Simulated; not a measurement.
**CoW3: a relaxation**

The task: find the equilibrium cell of CoW3.

Method: DFT PBEsol, scalar-relativistic, plane waves, PAW.

### 1 The system as given

The structure is cubic, space group Pm-3m (No. 221). Conventional cell: a = 3.907 Å, b = 3.907 Å, c = 3.907 Å, α = 90.00°, β = 90.00°, γ = 90.00°. Co (site symmetry m-3m) has 12 W at 2.76 Å as nearest neighbours. Around W (site symmetry 4/mmm) lie 4 Co at 2.76 Å and 8 W at 2.76 Å.

As a file:

```xyz
4
Lattice="3.9074 0.0000 0.0000 0.0000 3.9074 0.0000 0.0000 0.0000 3.9074" Properties=species:S:1:pos:R:3 pbc="T T T"
Co    0.0000    0.0000    0.0000
W     0.0000    1.9537    1.9537
W     1.9537    0.0000    1.9537
W     1.9537    1.9537    0.0000
```

The structure comes from the Materials Project (structure only).

### 2 Probe: one point at the start

input.yaml reads:

```yaml
crystal:
  lattice:
    - [3.907351, 0.0, 0.0]
    - [0.0, 3.907351, 0.0]
    - [0.0, 0.0, 3.907351]
  atoms:
    - { symbol: Co, position: [0.0, 0.0, 0.0], spin: 3.0 }
    - { symbol: W, position: [0.0, 0.5, 0.5] }
    - { symbol: W, position: [0.5, 0.0, 0.5] }
    - { symbol: W, position: [0.5, 0.5, 0.0] }
basis:
  ecutwfc: 420
kpoints:
  mp_grid: { grid: [6, 6, 6] }
hamiltonian:
  xc: pbesol
scf:
  occupations: { method: gaussian, width: 0.1 }
  lower_state_search: "off"
output:
  forces: true
  stress: true
  eigenvalues: true
  populations: true
magnetization:
  spin_polarized: true
```

On the command line:

```
$ dft run input.yaml --threads 1 --pin off --max-ram 2560MiB --backend cpu --events-out ev --progress --plain --runs-dir out
```

Standard output, shortened:

```text
Warning: RAYON_NUM_THREADS=1 ignored (pool sized by the plan → 1); use --threads N
[...]
Pseudopotentials: kind: paw
Pseudopotential: Co, paw, valence charge 17, recommended cutoff 420 eV (normal), Co.paw
Pseudopotential: W, paw, valence charge 14, recommended cutoff 420 eV (normal), W.paw
Functional definition: PBEsol
[...]
Crystal: 4 atoms, lattice volume = 59.655 Å³
Basis set: ecut = 420 eV, 1189 PW (Γ), exchange–correlation on 54×54×54 points (8 copies of the dense FFT grid, shifted against one another)
Bands: 38, of which v1, the nominal top of the filled ones, is band 30 counted from 1 (29 counted from 0)
Symmetry: 48 space group operations
Space group: Pm-3m (ITA 221), of the structure as read, at distance tolerance 3.9e-5 Å
Magnetic group: BNS 221.92 (UNI 1594), of the structure as read, at distance tolerance 3.9e-5 Å
k-points: 20 of 216
[...]
Starting moments: Σ|m| = 3 μB on 1 of 4 sites
[...]
SCF iter   1: F=—  HF=-35861.980089 eV  |F-HF|=—  |Δ(HF+E_count)|=         —  Δρ=1.12e-1 (↑7.17e-2 ↓1.12e-1)  dr2=4.58e0  dr2_m=4.02e0  M=1.380 μB ∫|m|=1.675 μB  β_m=0.30  ethr=3.10e-3  ⟨swp⟩=5.4  Hψ=4957  notcnv=0
[...]
spin=Collinear: Kerker preconditioning applied to the charge; magnetization (m = ρ↑ − ρ↓) channel mixes plain (no charge-response kernel on spin).
[...]
spin-set hold released at iteration 5 (the charge has settled, or the pull on large starting moments outlasts its swing): the magnetisation degrees of freedom join the quasi-Newton model from the next iteration; the mixer history was flushed
[...]
SCF iter  19: F=-35861.625488 eV  HF=-35861.625488 eV  |F-HF|=1.89e-10  |Δ(HF+E_count)|=   2.24e-9  Δρ=7.11e-7 (↑1.10e-7 ↓7.11e-7)  dr2=2.37e-10  dr2_m=7.28e-11  M=0.342 μB ∫|m|=0.376 μB  ethr=1.37e-12  ⟨swp⟩=1.1  Hψ=4342  notcnv=0
[...]
SCF converged after 19 iterations
Magnetization: 0.3420 μB (29.6710 up, 29.3290 down)
Absolute magnetization: 0.3789 μB (∫|ρ↑−ρ↓|, with the PAW one-centre terms)
Spin contamination: 0.0294 ħ² per cell (⟨S²⟩ above its minimum at these occupations)
Per-site moments (μB) at R_I (Å): [(0.3271514760047935, 1.1397021852876155), (0.0058937110559208064, 1.1397021852876155), (0.005893711055920415, 1.1397021852876155), (0.005893711055920925, 1.1397021852876155)]
Free energy (F): -35861.625488 eV
[...]
E sigma→0 (E₀):  -35861.613675 eV
Entropy (-TS):   -0.023627 eV (-5.907 meV/atom)
Fermi energy:    20.713202 eV
[...]
--- Forces (eV/Å), atoms counted from 1 ---
  atom   1  Co    -0.00000000    -0.00000000    -0.00000000
  atom   2  W      0.00000000     0.00000000     0.00000000
  atom   3  W      0.00000000    -0.00000000     0.00000000
  atom   4  W      0.00000000     0.00000000    -0.00000000
[...]
--- Stress (GPa, compression-positive) ---
      -10.403483      -0.000000       0.000000
       -0.000000     -10.403483       0.000000
        0.000000      -0.000000     -10.403483
  P = ⅓ Tr σ = -10.4035 GPa (-104.035 kbar)
--- Band table (eV; the first three rows and the last of 40) ---
[...]
--- Löwdin populations: 4 sites ---
  site symbol       q [e]    m [muB]
     0     Co     16.6635     0.3206
     1      W     13.9106     0.0085
     2      W     13.9106     0.0085
     3      W     13.9106     0.0085
  spilling = 0.010248 (of n_electrons = 59.000000)
```

It took 5.5 s on 1 thread of Intel Xeon 6975P-C (Granite Rapids), shared host; peak memory 0.42 GiB.

Per atom:

```
atom  moment in the atom's sphere (μB)  Löwdin electrons
 Co1                              0.33             16.66
  W2                              0.01             13.91
  W3                              0.01             13.91
  W4                              0.01             13.91
```

The Löwdin counts miss 0.60 of the 59 electrons, which the atomic orbitals do not span, so they are no charges.

Read-out: pressure -10.4 GPa, largest force 0.00 eV/Å, gap on this mesh none (metal). Stress or forces are large, so a loose relaxation on a coarse mesh comes first.

### 3 A loose first relaxation

Changes to input.yaml since step 2:

```diff
@@ -6,3 +6,3 @@
   atoms:
-    - { symbol: Co, position: [0.0, 0.0, 0.0], spin: 3.0 }
+    - { symbol: Co, position: [0.0, 0.0, 0.0], spin: 0.36 }
     - { symbol: W, position: [0.0, 0.5, 0.5] }
@@ -18,3 +18,2 @@
   occupations: { method: gaussian, width: 0.1 }
-  lower_state_search: "off"
 output:
@@ -26 +25,6 @@
   spin_polarized: true
+relax:
+  adjacent_minimum: "off"
+  f_tol: 0.05
+  max_steps: 80
+  cell: { stress_tol: 0.5 }
```

On the command line:

```
$ dft run input.yaml --threads 1 --pin off --max-ram 2560MiB --backend cpu --events-out ev --progress --plain --runs-dir out
```

Standard output:

```text
Warning: RAYON_NUM_THREADS=1 ignored (pool sized by the plan → 1); use --threads N
Engine: dft, x86_64-unknown-linux-gnu
[... 4 set-up lines as earlier in the session ...]
  exchange = pbesol_x
  correlation = pbesol_c
Crystal: 4 atoms, lattice volume = 59.655 Å³
Basis set: ecut = 420 eV, 1189 PW (Γ), exchange–correlation on 54×54×54 points (8 copies of the dense FFT grid, shifted against one another)
Bands: 36, of which v1, the nominal top of the filled ones, is band 30 counted from 1 (29 counted from 0)
[... 2 set-up lines as earlier in the session ...]
Magnetic group: BNS 221.92 (UNI 1594), of the structure as read, at distance tolerance 3.9e-5 Å
k-points: 20 of 216
Non-local potential: Co, projectors of the file, l = 0: 3, l = 1: 2, l = 2: 3, l = 3: 1
Non-local potential: W, projectors of the file, l = 0: 3, l = 1: 2, l = 2: 2, l = 3: 1
PAW form: soft (Blöchl's): semilocal exchange-correlation on the pseudo side does not see the compensation charge
PAW frozen core: Co, regenerated for the run's functional, and the local potential with it (the file was generated under x = pbe(κ = 0.804, μ = 0.2195149727645171), c = pbe(β = 0.06672455060314922))
PAW frozen core: W, regenerated for the run's functional, and the local potential with it (the file was generated under x = pbe(κ = 0.804, μ = 0.2195149727645171), c = pbe(β = 0.06672455060314922))
PAW one-centre angular grid: Co, 590 points (default); XC on 64 Gauss nodes
PAW one-centre angular grid: W, 590 points (default); XC on 64 Gauss nodes
Initial density: superposition of atomic densities (chi_scale 0.1, normalization cell)
Starting moments: Σ|m| = 0.36 μB on 1 of 4 sites
Initial wavefunctions: pseudopotential atomic-orbital guess
Functional: x = pbesol(κ = 0.804, μ = 0.12345679012345678), c = pbesol(β = 0.046)
SCF iter   1: F=—  HF=-35862.038339 eV  |F-HF|=—  |Δ(HF+E_count)|=         —  Δρ=4.20e-2 (↑4.20e-2 ↓4.20e-2)  dr2=2.87e0  dr2_m=8.33e-4  M=0.286 μB ∫|m|=0.380 μB  β_m=0.30  ethr=3.10e-3  ⟨swp⟩=5.1  Hψ=4624  notcnv=0
Mixer restart at iter 1: flushing history
preconditioner: auto → Kerker (q_TF=auto, 2.723 Å⁻¹)  [metal: Δε(μ)=0.025 eV  Ē_g=4.878 eV  σ=0.100 eV  W_gap=0.14  n_scr=18 (ndim 8)  ℏωp=25.0 eV  f_vac=0.000  D(μ)=4.43/eV (n_scr^D=56)]
spin=Collinear: Kerker preconditioning applied to the charge; magnetization (m = ρ↑ − ρ↓) channel mixes plain (no charge-response kernel on spin).
SCF iter   2: F=—  HF=-35861.023651 eV  |F-HF|=—  |Δ(HF+E_count)|=    1.01e0  Δρ=2.25e-2 (↑2.25e-2 ↓2.24e-2)  dr2=1.26e0  dr2_m=1.22e-3  M=0.314 μB ∫|m|=0.378 μB  β_m=0.36  ethr=3.10e-3  ⟨swp⟩=2.0  Hψ=2350  notcnv=0  defer=56
SCF iter   3: F=—  HF=-35861.285445 eV  |F-HF|=—  |Δ(HF+E_count)|=   2.62e-1  Δρ=1.66e-2 (↑1.63e-2 ↓1.66e-2)  dr2=7.55e-1  dr2_m=6.47e-4  M=0.311 μB ∫|m|=0.371 μB  β_m=0.68  ethr=2.13e-3  ⟨swp⟩=2.0  Hψ=1763  notcnv=0  defer=58
SCF iter   4: F=—  HF=-35861.646965 eV  |F-HF|=—  |Δ(HF+E_count)|=   3.62e-1  Δρ=1.01e-2 (↑9.23e-3 ↓1.01e-2)  dr2=2.89e-1  dr2_m=1.72e-4  M=0.323 μB ∫|m|=0.363 μB  β_m=0.74  ethr=1.28e-3  ⟨swp⟩=2.9  Hψ=2510  notcnv=0  defer=53
SCF iter   5: F=—  HF=-35861.599453 eV  |F-HF|=—  |Δ(HF+E_count)|=         —  Δρ=7.65e-3 (↑7.65e-3 ↓7.54e-3)  dr2=8.24e-2  dr2_m=9.48e-6  M=0.323 μB ∫|m|=0.357 μB  β_m=0.74  ethr=4.90e-4  ⟨swp⟩=2.1  Hψ=2172  notcnv=0  defer=53
Mixer restart at iter 5: flushing history
SCF iter   6: F=—  HF=-35861.640179 eV  |F-HF|=—  |Δ(HF+E_count)|=   4.07e-2  Δρ=6.45e-3 (↑6.45e-3 ↓4.69e-3)  dr2=3.36e-2  dr2_m=4.75e-4  M=0.340 μB ∫|m|=0.370 μB  β_m=0.60  ethr=1.40e-4  ⟨swp⟩=2.0  Hψ=3009  notcnv=0  defer=53
SCF iter   7: F=—  HF=-35861.623884 eV  |F-HF|=—  |Δ(HF+E_count)|=   1.63e-2  Δρ=3.90e-3 (↑3.34e-3 ↓3.90e-3)  dr2=2.51e-2  dr2_m=4.57e-5  M=0.332 μB ∫|m|=0.365 μB  β_m=0.62  ethr=5.70e-5  ⟨swp⟩=2.0  Hψ=2924  notcnv=0  defer=53
SCF iter   8: F=—  HF=-35861.625513 eV  |F-HF|=—  |Δ(HF+E_count)|=   1.63e-3  Δρ=7.94e-4 (↑4.21e-4 ↓7.94e-4)  dr2=9.98e-4  dr2_m=2.04e-5  M=0.337 μB ∫|m|=0.370 μB  β_m=0.71  ethr=4.25e-5  ⟨swp⟩=1.9  Hψ=1761  notcnv=0  defer=52
SCF iter   9: F=—  HF=-35861.625488 eV  |F-HF|=—  |Δ(HF+E_count)|=   2.51e-5  Δρ=3.10e-4 (↑6.27e-5 ↓3.10e-4)  dr2=8.98e-5  dr2_m=1.11e-5  M=0.338 μB ∫|m|=0.372 μB  β_m=0.86  ethr=1.69e-6  ⟨swp⟩=1.6  Hψ=1601  notcnv=0  defer=52
SCF iter  10: F=—  HF=-35861.625488 eV  |F-HF|=—  |Δ(HF+E_count)|=   9.39e-7  Δρ=1.41e-4 (↑8.86e-5 ↓1.41e-4)  dr2=1.79e-5  dr2_m=3.84e-7  M=0.341 μB ∫|m|=0.375 μB  β_m=0.93  ethr=1.52e-7  ⟨swp⟩=1.8  Hψ=1666  notcnv=0  defer=52
SCF iter  11: F=—  HF=-35861.625488 eV  |F-HF|=—  |Δ(HF+E_count)|=   6.04e-7  Δρ=5.51e-5 (↑5.51e-5 ↓4.03e-5)  dr2=4.91e-6  dr2_m=3.14e-8  M=0.342 μB ∫|m|=0.376 μB  β_m=0.96  ethr=3.03e-8  ⟨swp⟩=2.0  Hψ=1869  notcnv=0  defer=52
SCF iter  12: F=—  HF=-35861.625488 eV  |F-HF|=—  |Δ(HF+E_count)|=   2.11e-7  Δρ=1.91e-5 (↑1.91e-5 ↓1.27e-5)  dr2=4.47e-7  dr2_m=5.65e-9  M=0.342 μB ∫|m|=0.376 μB  β_m=0.98  ethr=8.32e-9  ⟨swp⟩=1.9  Hψ=1607  notcnv=0  defer=52
SCF iter  13: F=—  HF=-35861.625488 eV  |F-HF|=—  |Δ(HF+E_count)|=   4.42e-9  Δρ=4.94e-6 (↑6.02e-7 ↓4.94e-6)  dr2=2.00e-8  dr2_m=2.80e-9  M=0.342 μB ∫|m|=0.376 μB  β_m=0.99  ethr=7.57e-10  ⟨swp⟩=2.0  Hψ=1755  notcnv=0  defer=52
SCF iter  14: F=-35861.625488 eV  HF=-35861.625488 eV  |F-HF|=3.35e-9  |Δ(HF+E_count)|=  4.00e-10  Δρ=1.47e-6 (↑1.02e-6 ↓1.47e-6)  dr2=3.60e-9  dr2_m=3.09e-11  M=0.342 μB ∫|m|=0.376 μB  ethr=3.40e-11  ⟨swp⟩=6.6  Hψ=4487  notcnv=0
SCF 1 converged in 14 iterations: F = -35861.625488 eV  dr2 = 3.60e-9
relax step   1: F+E_penalty+E_count = -35861.62548808 eV  Δ(F+E_penalty+E_count) = +0.000e0 eV  max|allowed force component| = 2.774e-29 eV/Å  Δτ_max = 0.0000 Å  P = -10.403 GPa  Ω = 59.655 Å³  (14 SCF iters, dr2 threshold 1.00e-7 eV, accepted)
[... 22 lines left out ...]
relax step   2: F+E_penalty+E_count = -35861.42587791 eV  Δ(F+E_penalty+E_count) = +1.996e-1 eV  max|allowed force component| = 9.861e-30 eV/Å  Δτ_max = 0.0000 Å  P = +24.305 GPa  Ω = 53.596 Å³  energy of the carried Pulay correction = +3.178e-3 eV  (12 SCF iters, dr2 threshold 4.00e-7 eV, rejected (line search))
[... 19 lines left out ...]
relax step   3: F+E_penalty+E_count = -35861.69906564 eV  Δ(F+E_penalty+E_count) = -7.358e-2 eV  max|allowed force component| = 9.072e-30 eV/Å  Δτ_max = 0.0000 Å  P = -1.220 GPa  Ω = 57.700 Å³  energy of the carried Pulay correction = +9.895e-4 eV  (12 SCF iters, accepted)
[... 14 lines left out ...]
relax step   4: F+E_penalty+E_count = -35861.70008425 eV  Δ(F+E_penalty+E_count) = -1.019e-3 eV  max|allowed force component| = 8.217e-30 eV/Å  Δτ_max = 0.0000 Å  P = -0.018 GPa  Ω = 57.468 Å³  energy of the carried Pulay correction = +1.109e-3 eV  (10 SCF iters, dr2 threshold 4.00e-7 eV, accepted)
[... 15 lines left out ...]
relax step   5: F+E_penalty+E_count = -35861.69907076 eV  Δ(F+E_penalty+E_count) = +1.013e-3 eV  max|allowed force component| = 5.785e-30 eV/Å  Δτ_max = 0.0000 Å  P = -0.031 GPa  Ω = 57.468 Å³  stress off target by 3.06e-2 GPa  SCF on the basis re-selected at this cell (its energy is not comparable with the rows above)  (11 SCF iters)
basis re-selected at this cell: Δ(F+E_penalty+E_count) = +1.013e-3 eV, ΔP = -0.013 GPa vs the last step (what re-selecting the basis moved, of the pressure what is left beyond the Pulay correction that the steps carried, after the strain that the cell walked since its last selection, with what the two solves' SCF thresholds leave and, on support functions, any second-order correction that the steps lacked; it is no measure of the basis error at this ecutwfc). This SCF's stress stands 3.06e-2 GPa from its target on what of the cell is left free (relax.cell.stress_tol is 5.00e-1 GPa) and its largest allowed force component is 5.78e-30 eV/Å (relax.f_tol is 5.00e-2 eV/Å): within both
SCF converged after 11 iterations
Magnetization: 0.2700 μB (29.6350 up, 29.3650 down)
Absolute magnetization: 0.2956 μB (∫|ρ↑−ρ↓|, with the PAW one-centre terms)
Spin contamination: 0.0216 ħ² per cell (⟨S²⟩ above its minimum at these occupations)
Per-site moments (μB) at R_I (Å): [(0.25666535058021683, 1.1255998336202082), (0.0046689805412282424, 1.1255998336202082), (0.0046689805412284645, 1.1255998336202082), (0.00466898054122831, 1.1255998336202082)]
Free energy (F): -35861.699071 eV
Harris-Foulkes:  -35861.699071 eV  (|F-HF|=6.55e-11)
Internal energy: -35861.676709 eV  (E = F + TS)
E sigma→0 (E₀):  -35861.687890 eV
Entropy (-TS):   -0.022361 eV (-5.590 meV/atom)
Fermi energy:    21.627829 eV
--- Per-component energies (eV) ---
  E_band       = -449.062902
  E_kinetic    = 1808.752034
  E_local      = -4903.815653  (includes V_loc(G=0)·N_el)
  E_nonlocal   = 464.279103
  E_hartree    = 1984.911634
  E_xc         = -954.620524
  E_vxc        = -922.079874  (∫ρ·V_xc dr)
  E_paw        = -26789.458088  (= ΣΔE_a)
  E_vpaw       = -866.022160  (= ΣTr[D̂ρ^β])
  E_aug_tail   = -0.000131  (compensation charges beyond the density's cutoff)
  E_ewald      = -7472.578881
  E_core_change = 0.853796  (= ΣΔE_core)
  E_smearing   = -0.022361  (= −TS)
  E_closure    = 0.000000  (closes the sum)
  Σ components = -35861.699071   (vs F -35861.699071, Δ=0.00e0)
--- Forces (eV/Å), atoms counted from 1 ---
  atom   1  Co    -0.00000000     0.00000000     0.00000000
  atom   2  W      0.00000000    -0.00000000    -0.00000000
  atom   3  W     -0.00000000     0.00000000     0.00000000
  atom   4  W      0.00000000    -0.00000000     0.00000000
  max |Σ_I F_I| component: 5.65e-30 eV/Å
--- Stress (GPa, compression-positive) ---
       -0.030648      -0.000000      -0.000000
       -0.000000      -0.030648      -0.000000
       -0.000000      -0.000000      -0.030648
  P = ⅓ Tr σ = -0.0306 GPa (-0.306 kbar)
--- Band table (eV; the first three rows and the last of 40) ---
  k-point 0 ↑: bands = ["-72.8658", "-51.8816", "-51.6923", "-51.6923", "-36.2740", "-36.2740", "-36.2740", "-16.6695", "-16.6695", "-16.6695", "-15.9404", "-15.9404", "-15.9404", "-15.5107", "-15.5107", "-15.5107", "12.4856", "15.2669", "16.5249", "16.5249", "17.0730", "17.0730", "17.0730", "20.4605", "20.4605", "20.4605", "21.9125", "21.9125", "24.6226", "24.6226", "24.6226", "24.8008", "24.8008", "24.8008", "25.9613", "25.9613"]
[... 3 lines left out ...]
--- Relaxed structure (4 steps of the walk, 3 accepted, 1 SCFs on fresh bases) ---
  F+E_penalty+E_count = -35861.69907076 eV   max|allowed force component| = 5.785e-30 eV/Å   (the final SCF, on the basis selected at the relaxed cell)
  cell:  # Å, volume = 57.4679 Å³
    - [3.8590025466923574, 7.222237291452134e-34, -1.1234591342258874e-34]
    - [7.222237291452134e-34, 3.8590025466923574, 6.419766481290786e-35]
    - [-1.1234591342258874e-34, 6.419766481290786e-35, 3.8590025466923574]
  atoms:
    - { symbol: Co, position: [-3.0090242149685457e-47, -1.1674196760304695e-49, 7.004518056182842e-49] }
    - { symbol: W, position: [-2.1114841209728346e-49, 0.5, 0.5] }
    - { symbol: W, position: [0.5, 1.4354082875550137e-47, 0.5] }
    - { symbol: W, position: [0.5, 0.5, 7.016007363992014e-49] }
--- Löwdin populations: 4 sites ---
  site symbol       q [e]    m [muB]
     0     Co     16.6639     0.2513
     1      W     13.9169     0.0070
     2      W     13.9169     0.0070
     3      W     13.9169     0.0070
  spilling = 0.009921 (of n_electrons = 59.000000)
```

Run time: 19 s. Hardware: 1 thread of Intel Xeon 6975P-C (Granite Rapids), shared host; peak memory 0.44 GiB.

Step by step:

| step | E - E(step 1) (eV/cell) | largest force component (eV/Å) | pressure (GPa) | volume (Å³) |
| --- | --- | --- | --- | --- |
| 1 | 0.0000 | 0.0000 | -10.40 | 59.66 |
| 2 | 0.1996 | 0.0000 | 24.30 | 53.60 |
| 3 | -0.0736 | 0.0000 | -1.22 | 57.70 |
| 4 | -0.0746 | 0.0000 | -0.02 | 57.47 |
| 5 | -0.0736 | 0.0000 | -0.03 | 57.47 |

Step 1 is the start. Step 5 repeats the geometry before it on a plane-wave basis chosen anew for that cell, so its energy need not be comparable with the rows above. Step 2 was tried and not accepted.

|  | before | after | change |
| --- | --- | --- | --- |
| a (Å) | 3.907 | 3.859 | -1.2 % |
| b (Å) | 3.907 | 3.859 | -1.2 % |
| c (Å) | 3.907 | 3.859 | -1.2 % |
| volume (Å³/atom) | 14.91 | 14.37 | -3.7 % |
| shortest distance (Å) | 2.763 | 2.729 | -1.2 % |
| space group (0.01 Å) | Pm-3m | Pm-3m | same |

The run keeps the 48 symmetry operations of the start, so it could not have lowered the symmetry.

Site by site:

```
atom  moment in the atom's sphere (μB)  Löwdin electrons
 Co1                              0.26             16.66
  W2                              0.00             13.92
  W3                              0.00             13.92
  W4                              0.00             13.92
```

The Löwdin counts miss 0.59 of the 59 electrons, which the atomic orbitals do not span, so they are no charges.

[end of part 1 of 2]
